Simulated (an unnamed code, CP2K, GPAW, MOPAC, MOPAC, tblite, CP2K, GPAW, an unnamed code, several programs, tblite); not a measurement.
# What cheap methods get right for InGaAs2

Aim: run InGaAs2 through methods of unlike cost and see what each gets.

Method: no spin polarisation, static lattice; gaps from single points on the cell relaxed beforehand with r²SCAN, in MOPAC, tblite, CP2K, GPAW, the unnamed code (versions at each run).

### Step 1. The structure to begin with

Symmetry: P-4m2, No. 115, tetragonal system. The conventional cell has a = 4.156 Å, b = 4.156 Å, c = 5.914 Å, α = 90.00°, β = 90.00°, γ = 90.00°. In (site symmetry -4m2) is surrounded by 4 As at 2.62 Å. Ga (site symmetry -4m2) is surrounded by 4 As at 2.48 Å. Around As (site symmetry 2mm) lie 2 Ga at 2.48 Å and 2 In at 2.62 Å.

Structure file:

```
In Ga As
1.0
     4.15600    0.00000    0.00000
     0.00000    4.15600    0.00000
     0.00000    0.00000    5.91353
In Ga As
1 1 2
Direct
  0.00000 0.00000 0.50000
  0.50000 0.50000 0.00000
  0.50000 0.00000 0.76993
  0.00000 0.50000 0.23007
```

The structure type (database structure) is imposed and need not be the compound's stable one.

### Step 2. PM6 (semi-empirical, MOPAC 23.2.5)

The gap of PM6 and PM7 is a difference of Hartree-Fock-like orbital energies, with no screening; it often comes out too large, and it hangs on the parameters.

run.mop

```
PM6 1SCF GRADIENTS AUX(PRECISION=6) THREADS=1
crystal as a cluster of 2x2x2 conventional cells

In 0.000000 1 0.000000 1 2.956765 1
Ga 2.077998 1 2.077998 1 0.000000 1
As 2.077998 1 0.000000 1 4.552991 1
As 0.000000 1 2.077998 1 1.360538 1
In 0.000000 1 0.000000 1 8.870294 1
Ga 2.077998 1 2.077998 1 5.913529 1
As 2.077998 1 0.000000 1 10.466521 1
As 0.000000 1 2.077998 1 7.274067 1
In 0.000000 1 4.155996 1 2.956765 1
Ga 2.077998 1 6.233993 1 0.000000 1
As 2.077998 1 4.155996 1 4.552991 1
As 0.000000 1 6.233993 1 1.360538 1
In 0.000000 1 4.155996 1 8.870294 1
Ga 2.077998 1 6.233993 1 5.913529 1
As 2.077998 1 4.155996 1 10.466521 1
As 0.000000 1 6.233993 1 7.274067 1
In 4.155996 1 0.000000 1 2.956765 1
Ga 6.233993 1 2.077998 1 0.000000 1
As 6.233993 1 0.000000 1 4.552991 1
As 4.155996 1 2.077998 1 1.360538 1
In 4.155996 1 0.000000 1 8.870294 1
Ga 6.233993 1 2.077998 1 5.913529 1
As 6.233993 1 0.000000 1 10.466521 1
As 4.155996 1 2.077998 1 7.274067 1
In 4.155996 1 4.155996 1 2.956765 1
Ga 6.233993 1 6.233993 1 0.000000 1
As 6.233993 1 4.155996 1 4.552991 1
As 4.155996 1 6.233993 1 1.360538 1
In 4.155996 1 4.155996 1 8.870294 1
Ga 6.233993 1 6.233993 1 5.913529 1
As 6.233993 1 4.155996 1 10.466521 1
As 4.155996 1 6.233993 1 7.274067 1
Tv 8.311991 1 0.000000 1 0.000000 1
Tv 0.000000 1 8.311991 1 0.000000 1
Tv 0.000000 1 0.000000 1 11.827059 1
```

The run is started by

```
$ mopac run.mop
```

The program printed (excerpt; [...] marks lines left out):

```text
[...]
           Empirical Formula: In8 Ga8 As16  =    32 atoms
[...]
     SCF FIELD WAS ACHIEVED
[...]
                                                       MOPAC v23.2.5 Linux
          FINAL HEAT OF FORMATION =       -270.76505 KCAL/MOL =   -1132.88097 KJ/MOL
          H.o.F. per unit cell    =        -33.84563 KCAL, for 8 unit cells, unit cell = In1 Ga1 As2
          GRADIENT NORM           =        115.49101          =       20.41612 PER ATOM
          IONIZATION POTENTIAL    =          6.095705 EV
          HOMO LUMO ENERGIES (EV) =         -6.096 -2.585
          NO. OF FILLED LEVELS    =         64
          MOLECULAR WEIGHT        =       2675.1856         POINT GROUP:  C1
          VOLUME OF UNIT CELL     =        817.122 CUBIC ANGSTROMS
          DENSITY                 =          5.436 GRAMS/CC
                              A   =          8.312 ANGSTROMS
                              B   =          8.312 ANGSTROMS
                              C   =         11.827 ANGSTROMS
[...]
                             CARTESIAN COORDINATES
   1   In        0.000000000     0.000000000     2.956765000
   2   Ga        2.077998000     2.077998000     0.000000000
   3   As        2.077998000     0.000000000     4.552991000
   4   As        0.000000000     2.077998000     1.360538000
   5   In        0.000000000     0.000000000     8.870294000
   6   Ga        2.077998000     2.077998000     5.913529000
   7   As        2.077998000     0.000000000    10.466521000
   8   As        0.000000000     2.077998000     7.274067000
   9   In        0.000000000     4.155996000     2.956765000
  10   Ga        2.077998000     6.233993000     0.000000000
  11   As        2.077998000     4.155996000     4.552991000
  12   As        0.000000000     6.233993000     1.360538000
  13   In        0.000000000     4.155996000     8.870294000
[...]
              NET ATOMIC CHARGES AND DIPOLE CONTRIBUTIONS
  ATOM NO.   TYPE          CHARGE      No. of ELECS.   s-Pop       p-Pop       d-Pop
    1         In           0.115505        2.8845     0.91749     1.96700
    2         Ga          -0.924438        3.9244     1.24400     2.68044
    3         As           0.400958        4.5990     1.51344     3.08196     0.00365
    4         As           0.400963        4.5990     1.51322     3.08218     0.00365
    5         In           0.115441        2.8846     0.91723     1.96733
    6         Ga          -0.924110        3.9241     1.24401     2.68010
    7         As           0.400953        4.5990     1.51310     3.08230     0.00365
    8         As           0.400948        4.5991     1.51332     3.08209     0.00365
    9         In           0.116330        2.8837     0.91816     1.96551
   10         Ga          -0.920358        3.9204     1.24418     2.67618
   11         As           0.401137        4.5989     1.51473     3.08048     0.00365
   12         As           0.402732        4.5973     1.51587     3.07776     0.00364
[...]
 * JOB ENDED NORMALLY *
[...]
```

Gap 3.51 eV. The 32 atoms of the cluster fold only a few k-points onto the zone centre, so gap and energy may not be converged in the cluster's size.

### Step 3. GFN2-xTB (tight binding, tblite 0.8.0)

run.py

```python
import json
from ase import Atoms
from ase.build import make_supercell
from ase.units import Bohr, GPa, Hartree
from tblite.interface import Calculator

atoms = Atoms(['In', 'Ga', 'As', 'As'],
              cell=[[4.155996, 0.0, 0.0], [0.0, 4.155996, 0.0], [0.0, 0.0, 5.913529]],
              scaled_positions=[[-0.0, 0.0, 0.5], [0.5, 0.5, 0.0], [0.5, 0.0, 0.769928], [0.0, 0.5, 0.230072]],
              pbc=True)
cluster = make_supercell(atoms, [[2, 0, 0], [0, 2, 0], [0, 0, 2]])
calc = Calculator('GFN2-xTB', cluster.numbers, cluster.positions / Bohr, lattice=cluster.cell[:] / Bohr, periodic=cluster.pbc)
calc.set('temperature', 0.02 / Hartree)
calc.set('max-iter', 150)
res = calc.singlepoint()
levels = res.get('orbital-energies') * Hartree
nv = round(res.get('orbital-occupations').sum() / 2)
cells = len(cluster) // len(atoms)
out = {'energy_per_cell': res.get('energy') * Hartree / cells, 'homo': levels[nv - 1], 'lumo': levels[nv],
       'stress': (-res.get('virial') * Hartree / cluster.get_volume() / GPa).tolist(), 'charges': res.get('charges')[:len(atoms)].tolist(), 'electrons': 2 * nv / cells}
json.dump(out, open('results.json', 'w'))
for key, value in out.items():
    print(key, value)
```

The run is started by

```
$ python run.py
```

The program printed:

```text
------------------------------------------------------------
  cycle        total energy    energy error   density error
------------------------------------------------------------
      1     -55.72682864229  -5.5906066E+01   2.5059889E-01
      2     -56.79121276375  -1.0643841E+00   1.7222722E-01
      3     -57.35507921089  -5.6386645E-01   1.1807575E-01
      4     -57.39041958199  -3.5340371E-02   6.5678209E-02
      5     -57.38125352283   9.1660592E-03   3.9563278E-02
      6     -57.39066347749  -9.4099547E-03   3.0042848E-02
      7     -57.39236099965  -1.6975222E-03   2.1213238E-02
      8     -57.39350274570  -1.1417461E-03   4.5515404E-03
      9     -57.39352736913  -2.4623421E-05   3.9561311E-03
     10     -57.39351734289   1.0026235E-05   3.2389290E-03
     11     -57.39353336004  -1.6017148E-05   2.3322002E-03
     12     -57.39355374533  -2.0385288E-05   9.4021501E-04
     13     -57.39355330868   4.3664631E-07   3.5326946E-04
     14     -57.39355386996  -5.6127958E-07   3.0478903E-04
     15     -57.39355456607  -6.9611458E-07   1.1132112E-04
     16     -57.39355458767  -2.1597671E-08   9.2709488E-05
     17     -57.39355457715   1.0525881E-08   9.7982986E-05
     18     -57.39355463142  -5.4272775E-08   4.8266744E-05
     19     -57.39355464352  -1.2099811E-08   2.2396645E-05
     20     -57.39355463994   3.5819951E-09   2.2691544E-05
     21     -57.39355464324  -3.3053738E-09   1.6572493E-05
------------------------------------------------------------

energy_per_cell -195.21977133848588
homo -8.614747505947447
lumo -8.386725865884744
stress [[7.863425105746683, 8.980503965664244e-08, 8.371942006553236e-07], [8.980503960866869e-08, 7.863417747488999, -4.347819852689503e-07], [8.371942005256417e-07, -4.3478198537860814e-07, 4.468722207273843]]
charges [0.04575617942100901, -0.05585250757594107, 0.005055253142369209, 0.005054247368954795]
electrons 16.0
```

Gap 0.23 eV; pressure 6.7 GPa. The 32 atoms of the cluster fold only a few k-points onto the zone centre, so gap and energy may not be converged in the cluster's size.

Further single points at scaled volumes (the reference cell, shape and fractional coordinates held; logs not shown):

```
volume (Å³/atom)  energy (meV/atom, from the lowest)
           22.47                               373.6
           24.00                               236.4
           25.54                               152.5
           27.07                                64.8
           28.60                                 0.0
```

The lowest point lies at the end of the range, so no fit is made.

### Step 4. PBE/DZVP (small basis, CP2K 2026.2)

A small atomic basis brings errors of its own in gap and pressure, and the grid adds noise to the pressure.

run.inp

```
&GLOBAL
 PROJECT run
 RUN_TYPE ENERGY_FORCE
 PRINT_LEVEL LOW
&END GLOBAL
&FORCE_EVAL
 METHOD QS
 STRESS_TENSOR ANALYTICAL
 &DFT
  BASIS_SET_FILE_NAME BASIS_MOLOPT
  POTENTIAL_FILE_NAME GTH_POTENTIALS
  &QS
   EXTRAPOLATION USE_GUESS
  &END QS
  &MGRID
   CUTOFF 500
   REL_CUTOFF 50
  &END MGRID
  &XC
   &XC_FUNCTIONAL PBE
   &END XC_FUNCTIONAL
  &END XC
  &KPOINTS
   SCHEME MONKHORST-PACK 5 5 5
   SYMMETRY F
   FULL_GRID F
  &END KPOINTS
  &SCF
   ADDED_MOS 10
   EPS_SCF 1e-6
   MAX_SCF 80
   &DIAGONALIZATION
   &END DIAGONALIZATION
   &MIXING
    METHOD BROYDEN_MIXING
    ALPHA 0.3
   &END MIXING
   &SMEAR
    METHOD FERMI_DIRAC
    ELECTRONIC_TEMPERATURE [K] 232
   &END SMEAR
   &PRINT
    &ITERATION_INFO
    &END ITERATION_INFO
   &END PRINT
  &END SCF
  &PRINT
   &BAND_STRUCTURE
    FILE_NAME bands.bs
    ADDED_MOS 6
    &KPOINT_SET
     UNITS B_VECTOR
     SPECIAL_POINT 0.00000000 0.00000000 0.00000000
     NPOINTS 0
    &END KPOINT_SET
    &KPOINT_SET
     UNITS B_VECTOR
     SPECIAL_POINT 0.00000000 0.50000000 0.00000000
     NPOINTS 0
    &END KPOINT_SET
    &KPOINT_SET
     UNITS B_VECTOR
     SPECIAL_POINT 0.50000000 0.50000000 0.00000000
     NPOINTS 0
    &END KPOINT_SET
    &KPOINT_SET
     UNITS B_VECTOR
     SPECIAL_POINT 0.00000000 0.00000000 0.50000000
     NPOINTS 0
    &END KPOINT_SET
    &KPOINT_SET
     UNITS B_VECTOR
     SPECIAL_POINT 0.00000000 0.50000000 0.50000000
     NPOINTS 0
    &END KPOINT_SET
    &KPOINT_SET
     UNITS B_VECTOR
     SPECIAL_POINT 0.50000000 0.50000000 0.50000000
     NPOINTS 0
    &END KPOINT_SET
    &KPOINT_SET
     UNITS B_VECTOR
     SPECIAL_POINT 0.25000000 0.00000000 0.00000000
     NPOINTS 0
    &END KPOINT_SET
    &KPOINT_SET
     UNITS B_VECTOR
     SPECIAL_POINT 0.00000000 0.25000000 0.00000000
     NPOINTS 0
    &END KPOINT_SET
    &KPOINT_SET
     UNITS B_VECTOR
     SPECIAL_POINT 0.00000000 0.00000000 0.25000000
     NPOINTS 0
    &END KPOINT_SET
    &KPOINT_SET
     UNITS B_VECTOR
     SPECIAL_POINT 0.25000000 0.25000000 0.00000000
     NPOINTS 0
    &END KPOINT_SET
    &KPOINT_SET
     UNITS B_VECTOR
     SPECIAL_POINT 0.25000000 0.00000000 0.25000000
     NPOINTS 0
    &END KPOINT_SET
    &KPOINT_SET
     UNITS B_VECTOR
     SPECIAL_POINT 0.00000000 0.25000000 0.25000000
     NPOINTS 0
    &END KPOINT_SET
    &KPOINT_SET
     UNITS B_VECTOR
     SPECIAL_POINT 0.25000000 0.25000000 0.25000000
     NPOINTS 0
    &END KPOINT_SET
   &END BAND_STRUCTURE
  &END PRINT
 &END DFT
 &SUBSYS
  &CELL
   A 4.15599551 0.00000000 0.00000000
   B 0.00000000 4.15599551 0.00000000
   C 0.00000000 0.00000000 5.91352940
  &END CELL
  &COORD
   SCALED
   In -0.00000000 0.00000000 0.50000000
   Ga 0.50000000 0.50000000 0.00000000
   As 0.50000000 0.00000000 0.76992793
   As 0.00000000 0.50000000 0.23007207
  &END COORD
  &KIND In
   BASIS_SET DZVP-MOLOPT-SR-GTH
   POTENTIAL GTH-PBE
  &END KIND
  &KIND Ga
   BASIS_SET DZVP-MOLOPT-SR-GTH
   POTENTIAL GTH-PBE
  &END KIND
  &KIND As
   BASIS_SET DZVP-MOLOPT-SR-GTH
   POTENTIAL GTH-PBE
  &END KIND
 &END SUBSYS
 &PRINT
  &STRESS_TENSOR
  &END STRESS_TENSOR
  &FORCES
  &END FORCES
 &END PRINT
&END FORCE_EVAL
```

The run is started by

```
$ cp2k.psmp -i run.inp
```

The program printed (excerpt; [...] marks lines left out):

```text
[...]
 CP2K| version string:                                       CP2K version 2026.2
[...]
                             - Atoms:                                          4
[...]
                             - Spherical basis functions:                     76
[...]
 Number of electrons:                                                         36
[...]
     1 NoMix/Diag. 0.30E+00     1.16726552      -143.7277604862 -1.44E+02
[...]
    13 Broy./Diag. 0.30E+00     0.00000045      -143.5633306665  1.66E-06
  *** SCF run converged in    13 steps ***
[...]
  Overlap energy of the core charge distribution:               0.00000000415480
  Self energy of the core charge distribution:               -214.36939796136068
  Core Hamiltonian energy:                                     63.52680952399151
  Hartree energy:                                              28.12068622595467
  Exchange-correlation energy:                                -20.84141193744185
  Electronic entropic energy:                                  -0.00001652177935
  Fermi energy:                                                 0.15758733608281
  Total energy:                                              -143.56333066648139
  Total energy (extrapolated to T->0):                       -143.56332240559172
[...]
 ENERGY| Total FORCE_EVAL ( QS ) energy [hartree]           -143.563325220122636
 FORCES| Atomic forces [hartree/bohr]
 FORCES|   Atom     x               y               z               |f|
 FORCES|      1  1.78209810E-10  2.16223599E-10 -3.01837733E-09   3.03135499E-09
 FORCES|      2  3.78569586E-08  3.79878086E-08  2.18307342E-08   5.79034012E-08
 FORCES|      3 -6.22780130E-13 -6.19142923E-11  9.42652458E-05   9.42652458E-05
 FORCES|      4 -2.58065331E-11 -6.32349533E-12 -9.42526479E-05   9.42526479E-05
 FORCES| Sum     3.80087391E-08  3.81357944E-08  3.14103029E-08
 FORCES| Total atomic force                                       6.23346628E-08
[...]
```

No gap; pressure 3.3 GPa.

Further single points at scaled volumes (the reference cell, shape and fractional coordinates held; logs not shown):

```
volume (Å³/atom)  energy (meV/atom, from the lowest)
           22.47                               173.6
           24.00                                67.4
           25.54                                14.9
           27.07                                 0.0
           28.60                                17.9
```

A third-order Birch-Murnaghan fit gives V₀ = 26.91 Å³ an atom and B₀ = 58 GPa, with shape and fractional coordinates held.

### Step 5. PBE/single-zeta (small basis, GPAW 26.7.0)

run.py

```python
import json
from ase import Atoms
from gpaw import GPAW, PW, FermiDirac

atoms = Atoms(['In', 'Ga', 'As', 'As'],
              cell=[[4.155996, 0.0, 0.0], [0.0, 4.155996, 0.0], [0.0, 0.0, 5.913529]],
              scaled_positions=[[-0.0, 0.0, 0.5], [0.5, 0.5, 0.0], [0.5, 0.0, 0.769928], [0.0, 0.5, 0.230072]],
              pbc=True)
calc = GPAW(mode='lcao', basis='sz(dzp)', h=0.2, xc='PBE', kpts={'size': (4, 4, 4), 'gamma': True},
            occupations=FermiDirac(0.02), maxiter=100, legacy_gpaw=True, txt='gpaw.txt')
atoms.calc = calc
res = {'energy': atoms.get_potential_energy(force_consistent=True)}
res['electrons'] = calc.get_number_of_electrons()
res['k'] = calc.get_ibz_k_points().tolist()
res['levels'] = [calc.get_eigenvalues(kpt=i).tolist() for i in range(len(res['k']))]
points = [[0.0, 0.0, 0.0], [0.0, 0.5, 0.0], [0.5, 0.5, 0.0], [0.0, 0.0, 0.5], [0.0, 0.5, 0.5], [0.5, 0.5, 0.5]]
bands = calc.fixed_density(kpts=points, symmetry='off', txt='bands.txt')
res['points'] = [bands.get_eigenvalues(kpt=i).tolist() for i in range(len(points))]
json.dump(res, open('results.json', 'w'))
print('free energy (eV):', round(res['energy'], 5))
```

The run is started by

```
$ python run.py
```

The program printed (excerpt; [...] marks lines left out):

```text
[...]
    cutoffs:
[...]
  Total Charge: 0.000000
[...]
Number of atoms: 4
[...]
Number of bands in calculation: 20
Number of valence electrons: 26
[...]
iter:   1   -14.103620        c
[...]
iter:   7   -13.945405c       c -4.08c
Converged after 7 iterations.
Dipole moment: (-2.948922, -2.948922, -1.174310) |e|*Ang
Energy contributions relative to reference atoms: (reference = -335866.038389)
Kinetic:        +62.798368
Potential:      -56.202726
External:        +0.000000
XC:             -20.699049
Entropy (-ST):   -0.000889
Local:           +0.158446
SIC:             +0.000000
--------------------------
Free energy:    -13.945849
Extrapolated:   -13.945405
[...]
 Kpt  Band  Eigenvalues  Occupancy
  0    11      4.54184    1.99003
  0    12      4.64756    1.00547
  0    13      4.64756    1.00547
  0    14      7.03682    0.00000
  1    11      4.10067    2.00000
  1    12      4.10067    2.00000
  1    13      6.42317    0.00000
  1    14      6.94935    0.00000
Fermi level: 4.64777
No gap
No difference between direct/indirect transitions
free energy (eV): -13.94585
```

Wall time 8.2 s (1 thread of Arm Neoverse V2, shared host); peak memory 0.18 GiB.

No gap.

(Continued in part 2 of 2.)
